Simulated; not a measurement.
# BrH6N3Si: one molecule under many settings

Aim: run BrH6N3Si under a spread of inputs, and see what each costs and gives.

The runs use an electronic-structure code, Gaussian basis; the settings change from run to run.

**1. The molecule**

An earlier PBE0-D4 in a triple-zeta def2 set relaxation fixed the geometry.

SMILES `N[Si](N)(N)Br`, 11 atoms, charge 0, spin multiplicity 1.

Atoms are counted from 1 here; the program's logs count them from 0.

Bond lengths: N1–Si2 1.704 Å, N1–H6 1.006 Å, N1–H7 1.007 Å, Si2–N3 1.697 Å, Si2–N4 1.704 Å, Si2–Br5 2.249 Å, N3–H8 1.007 Å, N3–H9 1.007 Å, N4–H10 1.007 Å, N4–H11 1.006 Å. Angles: Si2–N1–H6 120.7°, Si2–N1–H7 120.5°, H6–N1–H7 112.4°, N1–Si2–N3 105.3°, N1–Si2–N4 123.9°, N1–Si2–Br5 102.5°, N3–Si2–N4 105.3°, N3–Si2–Br5 118.4°, N4–Si2–Br5 102.5°, Si2–N3–H8 119.8°, Si2–N3–H9 119.8°, H8–N3–H9 112.2°, Si2–N4–H10 120.5°, Si2–N4–H11 120.7°, H10–N4–H11 112.4°.

**2. B2GP-PLYP/STO-3G**

Options: a grid of angular degree 47.

in.yaml reads:

```yaml
crystal:
  periodic: [false, false, false]
  atoms:
    - {symbol: N, position_ang: [-1.505754, 0.686837, -0.034138]}
    - {symbol: Si, position_ang: [0.128489, 0.226631, 0.113416]}
    - {symbol: N, position_ang: [0.121690, -1.125459, 1.138308]}
    - {symbol: N, position_ang: [1.115160, -0.213752, -1.204459]}
    - {symbol: Br, position_ang: [1.103759, 2.116433, 0.843724]}
    - {symbol: H, position_ang: [-1.753923, 1.633031, -0.267291]}
    - {symbol: H, position_ang: [-2.199258, 0.022395, -0.337161]}
    - {symbol: H, position_ang: [0.972079, -1.641462, 1.292154]}
    - {symbol: H, position_ang: [-0.483929, -1.141481, 1.942085]}
    - {symbol: H, position_ang: [0.923066, -1.050842, -1.730412]}
    - {symbol: H, position_ang: [1.578632, 0.487659, -1.756227]}
basis:
  gaussian: {orbitals: STO-3G, final_grid: {core_spheres: 20, valence_spheres: 16, degree: 47}}
hamiltonian: {xc: {name: B2GP-PLYP}}
```

Started as:

```
> dft run in.yaml --threads 4 --pin off --events-out ev --progress --plain --max-ram 11315MiB
```

Standard output:

```text
Functional definition: B2GP-PLYP
  name "B2GP-PLYP"
  cite "Karton, Tarnopolsky, Lamère, Schatz & Martin, J. Phys. Chem. A 112, 12868 (2008) doi:10.1021/jp801805p"
  cite "Becke, Phys. Rev. A 38, 3098 (1988) doi:10.1103/PhysRevA.38.3098"
  cite "Lee, Yang & Parr, Phys. Rev. B 37, 785 (1988) doi:10.1103/PhysRevB.37.785"
  parameter a = 0.65
  parameter c = 0.36
  exchange = (1 - a)*b88_x + a*exact_x
  correlation = (1 - c)*lyp_c + c*(mp2_os + mp2_ss)
564 factors; integrals over basis functions are off by at most 3.9e-5 eV
mean field evaluation 1: about -81547.1567 eV, gradient 2.7e1 eV
mean field evaluation 2: about -81547.2064 eV, gradient 2.7e1 eV
mean field evaluation 4: about -81549.6037 eV, gradient 8.2e-1 eV
mean field evaluation 8: about -81549.6059 eV, gradient 1.0e-2 eV
mean field -81549.60586276 eV, -2996.8927391483 hartree, gradient 2.2e-6 eV, S^2 0.000000; 0 other end points of the search recorded, 0 dependent functions left out
17 core orbitals not correlated: weight in the atoms' cores, before any rotation towards them, 0.999 or more for the frozen orbitals, at most 0.000 for the correlated occupied ones
reference -81549.60596217 eV, -2996.8927428015 hartree; 21, 21 occupied and 10, 10 virtual orbitals, 564 factors
second order -5.38610337 eV of doubles, -0.00000000 eV of singles
Total energy: -81551.54495938 eV, -2996.9639996348 hartree
```

Run time: 1.2 s. Hardware: 4 threads of Arm Neoverse V2, shared host.

**3. BLYP/STO-3G**

Changes to in.yaml since step 2:

```diff
@@ -15,3 +15,3 @@
 basis:
-  gaussian: {orbitals: STO-3G, final_grid: {core_spheres: 20, valence_spheres: 16, degree: 47}}
-hamiltonian: {xc: {name: B2GP-PLYP}}
+  gaussian: {orbitals: STO-3G}
+hamiltonian: {xc: {name: BLYP}}
```

The command is unchanged.

Standard output:

```text
Functional definition: BLYP
  name "BLYP"
  cite "Becke, Phys. Rev. A 38, 3098 (1988) doi:10.1103/PhysRevA.38.3098"
  cite "Lee, Yang & Parr, Phys. Rev. B 37, 785 (1988) doi:10.1103/PhysRevB.37.785"
  parameter beta = 0.0042
  parameter a = 0.04918
  parameter b = 0.132
  parameter c = 0.2533
  parameter d = 0.349
  exchange = b88_x(beta = beta)
  correlation = lyp_c(a = a, b = b, c = c, d = d)
564 factors; integrals over basis functions are off by at most 3.9e-5 eV
mean field evaluation 1: about -81565.2422 eV, gradient 3.8e1 eV
mean field evaluation 2: about -81563.4080 eV, gradient 4.6e1 eV
mean field evaluation 4: about -81569.6597 eV, gradient 1.8e0 eV
mean field evaluation 8: about -81569.6117 eV, gradient 9.3e-2 eV
mean field -81569.61175022 eV, -2997.6279419520 hartree, gradient 4.1e-5 eV, S^2 0.000000; 0 other end points of the search recorded, 0 dependent functions left out
reference -81569.61204819 eV, -2997.6279529021 hartree; 38, 38 occupied and 10, 10 virtual orbitals, 564 factors
Total energy: -81569.61204819 eV, -2997.6279529021 hartree
```

It took 0.5 s on 4 threads of Arm Neoverse V2, shared host.

**4. rPW86-PBE/def2-TZVP**

Changes to in.yaml since step 3:

```diff
@@ -15,3 +15,4 @@
 basis:
-  gaussian: {orbitals: STO-3G}
-hamiltonian: {xc: {name: BLYP}}
+  gaussian: {orbitals: def2-TZVP}
+hamiltonian: {xc: {name: rPW86-PBE}}
+output: {forces: true}
```

Same command.

Standard output (excerpt; [...] marks lines left out):

```text
Functional definition: rPW86-PBE
  name "rPW86-PBE"
  cite "Murray, Lee & Langreth, J. Chem. Theory Comput. 5, 2754 (2009) doi:10.1021/ct900365q"
  cite "Perdew, Burke & Ernzerhof, Phys. Rev. Lett. 77, 3865 (1996) doi:10.1103/PhysRevLett.77.3865"
  parent pbe
[...]
1357 factors; their error is unknown
[...]
mean field -82538.41660335 eV, -3033.2308636251 hartree, gradient 3.1e-5 eV, S^2 0.000000; 0 other end points of the search recorded, 0 dependent functions left out
[...]
reference -82538.41671209 eV, -3033.2308676212 hartree; 38, 38 occupied and 176, 176 virtual orbitals, 1357 factors
Total energy: -82538.41671209 eV, -3033.2308676212 hartree
Atom 0 at    -1.505754     0.686837    -0.034138 Å, force    -0.258155     0.037623     0.101508 eV/Å
Atom 1 at     0.128489     0.226631     0.113416 Å, force     0.030820     0.094726    -0.003426 eV/Å
Atom 2 at     0.121690    -1.125459     1.138308 Å, force    -0.076062    -0.279303     0.044737 eV/Å
Atom 3 at     1.115160    -0.213752    -1.204459 Å, force     0.222378    -0.127055    -0.113156 eV/Å
Atom 4 at     1.103759     2.116433     0.843724 Å, force     0.231481     0.447169     0.174191 eV/Å
Atom 5 at    -1.753923     1.633031    -0.267291 Å, force    -0.097257     0.262187    -0.065464 eV/Å
Atom 6 at    -2.199258     0.022395    -0.337161 Å, force    -0.225664    -0.174025    -0.091513 eV/Å
Atom 7 at     0.972079    -1.641462     1.292154 Å, force     0.230141    -0.168615     0.062946 eV/Å
Atom 8 at    -0.483929    -1.141481     1.942085 Å, force    -0.164551    -0.033007     0.239104 eV/Å
Atom 9 at     0.923066    -1.050842    -1.730412 Å, force    -0.035780    -0.239341    -0.176178 eV/Å
Atom 10 at     1.578632     0.487659    -1.756227 Å, force     0.142649     0.179642    -0.172749 eV/Å
Dipole moment:    -0.260534    -0.404948    -0.272091 e Å
```

Wall time 6 s (4 threads of Arm Neoverse V2, shared host); peak memory 0.34 GiB.

Largest force 0.533 eV/Å, dipole 2.66 D.

**5. BLYP/def2-mTZVPP**

This run has a point charge of 0.50 e beside it, high accuracy.

Changes to in.yaml since step 4:

```diff
@@ -15,4 +15,5 @@
 basis:
-  gaussian: {orbitals: def2-TZVP}
-hamiltonian: {xc: {name: rPW86-PBE}}
+  gaussian: {orbitals: def2-mTZVPP, point_charges: [{charge: 0.50, position_ang: [5.126, 0.776, -0.409]}]}
+hamiltonian: {xc: {name: BLYP}}
+accuracy: high
 output: {forces: true}
```

The command is unchanged.

Standard output (excerpt; [...] marks lines left out):

```text
Functional definition: BLYP
  name "BLYP"
  cite "Becke, Phys. Rev. A 38, 3098 (1988) doi:10.1103/PhysRevA.38.3098"
  cite "Lee, Yang & Parr, Phys. Rev. B 37, 785 (1988) doi:10.1103/PhysRevB.37.785"
[...]
3244 factors; integrals over basis functions are off by at most 1.1e-8 eV
[...]
mean field -82496.89213867 eV, -3031.7048676944 hartree, gradient 3.7e-8 eV, S^2 0.000000; 0 other end points of the search recorded, 0 dependent functions left out
[...]
reference -82496.89219339 eV, -3031.7048697052 hartree; 38, 38 occupied and 127, 127 virtual orbitals, 3244 factors
Total energy: -82496.89219339 eV, -3031.7048697052 hartree
Atom 0 at    -1.505754     0.686837    -0.034138 Å, force    -0.083157     0.041515     0.164860 eV/Å
Atom 1 at     0.128489     0.226631     0.113416 Å, force    -0.405670    -0.051692     0.099780 eV/Å
Atom 2 at     0.121690    -1.125459     1.138308 Å, force    -0.017899    -0.267379    -0.068931 eV/Å
Atom 3 at     1.115160    -0.213752    -1.204459 Å, force     0.611435    -0.184066    -0.085518 eV/Å
Atom 4 at     1.103759     2.116433     0.843724 Å, force     0.473222     0.708152     0.252868 eV/Å
Atom 5 at    -1.753923     1.633031    -0.267291 Å, force    -0.181795     0.395206    -0.115658 eV/Å
Atom 6 at    -2.199258     0.022395    -0.337161 Å, force    -0.342712    -0.256515    -0.138032 eV/Å
Atom 7 at     0.972079    -1.641462     1.292154 Å, force     0.309378    -0.281882     0.121669 eV/Å
Atom 8 at    -0.483929    -1.141481     1.942085 Å, force    -0.252568    -0.051702     0.367391 eV/Å
Atom 9 at     0.923066    -1.050842    -1.730412 Å, force    -0.096135    -0.343864    -0.292492 eV/Å
Atom 10 at     1.578632     0.487659    -1.756227 Å, force     0.060905     0.278188    -0.342260 eV/Å
Dipole moment:    -0.433629    -0.434996    -0.251520 e Å
```

Wall time 7.5 s (4 threads of Arm Neoverse V2, shared host); peak memory 0.66 GiB.

Largest force 0.888 eV/Å, dipole 3.19 D.

**6. rPW86-PBE/def2-mTZVPP**

Options: a grid of angular degree 47, D3(BJ) dispersion.

Changes to in.yaml since step 5:

```diff
@@ -15,5 +15,4 @@
 basis:
-  gaussian: {orbitals: def2-mTZVPP, point_charges: [{charge: 0.50, position_ang: [5.126, 0.776, -0.409]}]}
-hamiltonian: {xc: {name: BLYP}}
-accuracy: high
+  gaussian: {orbitals: def2-mTZVPP, final_grid: {core_spheres: 20, valence_spheres: 16, degree: 47}}
+hamiltonian: {xc: {name: rPW86-PBE}, dispersion: d3bj}
 output: {forces: true}
```

Launched as before.

Standard output (excerpt; [...] marks lines left out):

```text
Functional definition: rPW86-PBE
  name "rPW86-PBE"
  cite "Murray, Lee & Langreth, J. Chem. Theory Comput. 5, 2754 (2009) doi:10.1021/ct900365q"
  cite "Perdew, Burke & Ernzerhof, Phys. Rev. Lett. 77, 3865 (1996) doi:10.1103/PhysRevLett.77.3865"
  parent pbe
[...]
1420 factors; their error is unknown
[...]
mean field -82537.90736372 eV, -3033.2121494136 hartree, gradient 1.3e-5 eV, S^2 0.000000; 0 other end points of the search recorded, 0 dependent functions left out
[...]
reference -82537.90746011 eV, -3033.2121529559 hartree; 38, 38 occupied and 127, 127 virtual orbitals, 1420 factors
Total energy: -82538.19400968 eV, -3033.2226834586 hartree
Atom 0 at    -1.505754     0.686837    -0.034138 Å, force    -0.345089     0.048722     0.171601 eV/Å
Atom 1 at     0.128489     0.226631     0.113416 Å, force     0.016962     0.084331    -0.026484 eV/Å
Atom 2 at     0.121690    -1.125459     1.138308 Å, force    -0.117359    -0.392174     0.039077 eV/Å
Atom 3 at     1.115160    -0.213752    -1.204459 Å, force     0.320719    -0.179534    -0.125821 eV/Å
Atom 4 at     1.103759     2.116433     0.843724 Å, force     0.297137     0.578603     0.220122 eV/Å
Atom 5 at    -1.753923     1.633031    -0.267291 Å, force    -0.110649     0.295703    -0.095617 eV/Å
Atom 6 at    -2.199258     0.022395    -0.337161 Å, force    -0.249321    -0.189898    -0.124197 eV/Å
Atom 7 at     0.972079    -1.641462     1.292154 Å, force     0.268883    -0.173945     0.082811 eV/Å
Atom 8 at    -0.483929    -1.141481     1.942085 Å, force    -0.173947    -0.021810     0.280457 eV/Å
Atom 9 at     0.923066    -1.050842    -1.730412 Å, force    -0.053924    -0.257162    -0.211285 eV/Å
Atom 10 at     1.578632     0.487659    -1.756227 Å, force     0.146589     0.207164    -0.210665 eV/Å
Dipole moment:    -0.261669    -0.412548    -0.268770 e Å
```

Run time: 3.4 s. Hardware: 4 threads of Arm Neoverse V2, shared host; peak memory 0.25 GiB.

Largest force 0.687 eV/Å, dipole 2.68 D.

**7. wB97M-V/pcseg-2**

This run has coordinates scaled by 1.12.

in.yaml reads:

```yaml
crystal:
  periodic: [false, false, false]
  atoms:
    - {symbol: N, position_ang: [-1.686444, 0.769257, -0.038234]}
    - {symbol: Si, position_ang: [0.143907, 0.253827, 0.127026]}
    - {symbol: N, position_ang: [0.136293, -1.260514, 1.274905]}
    - {symbol: N, position_ang: [1.248979, -0.239402, -1.348994]}
    - {symbol: Br, position_ang: [1.236210, 2.370405, 0.944971]}
    - {symbol: H, position_ang: [-1.964394, 1.828995, -0.299365]}
    - {symbol: H, position_ang: [-2.463169, 0.025082, -0.377620]}
    - {symbol: H, position_ang: [1.088729, -1.838438, 1.447213]}
    - {symbol: H, position_ang: [-0.542001, -1.278458, 2.175135]}
    - {symbol: H, position_ang: [1.033834, -1.176943, -1.938061]}
    - {symbol: H, position_ang: [1.768067, 0.546178, -1.966974]}
basis:
  gaussian: {orbitals: pcseg-2}
hamiltonian: {xc: {name: wB97M-V}}
```

Launched as before.

Standard output (excerpt; [...] marks lines left out):

```text
Functional definition: wB97M-V
  name "wB97M-V"
  cite "Mardirossian & Head-Gordon, J. Chem. Phys. 144, 214110 (2016) doi:10.1063/1.4952647"
  cite "Becke, J. Chem. Phys. 107, 8554 (1997) doi:10.1063/1.475007"
  cite "Vydrov & Van Voorhis, J. Chem. Phys. 133, 244103 (2010) doi:10.1063/1.3521275"
  # Of w^i u^j: cxij and so on, Table III.
[...]
  gx(w, u) = 1 - cx + cx01*u + cx10*w
  gss(w, u) = css00 + css04*u^4 + css10*w + css20*w^2 + css43*w^4*u^3
  gos(w, u) = cos00 + cos10*w + (cos20 + cos21*u)*w^2 + (cos60 + cos61*u)*w^6
[...]
      + integral(e_c_pw_mod_opposite_spin*gos(b97_w_opposite, b97_u_opposite)) + vv10(b, c)
1403 factors; their error is unknown
312 factors; integrals over basis functions are off by at most 2.2e-5 eV
[...]
mean field -82489.87003403 eV, -3031.4468101084 hartree, gradient 8.8e-5 eV, S^2 0.000000; 0 other end points of the search recorded, 0 dependent functions left out
reference -82489.87009349 eV, -3031.4468122936 hartree; 38, 38 occupied and 213, 213 virtual orbitals, 1403 factors
Total energy: -82489.87009349 eV, -3031.4468122936 hartree
```

Wall time 10 s (4 threads of Arm Neoverse V2, shared host); peak memory 0.72 GiB.

(Continued in part 2 of 2.)
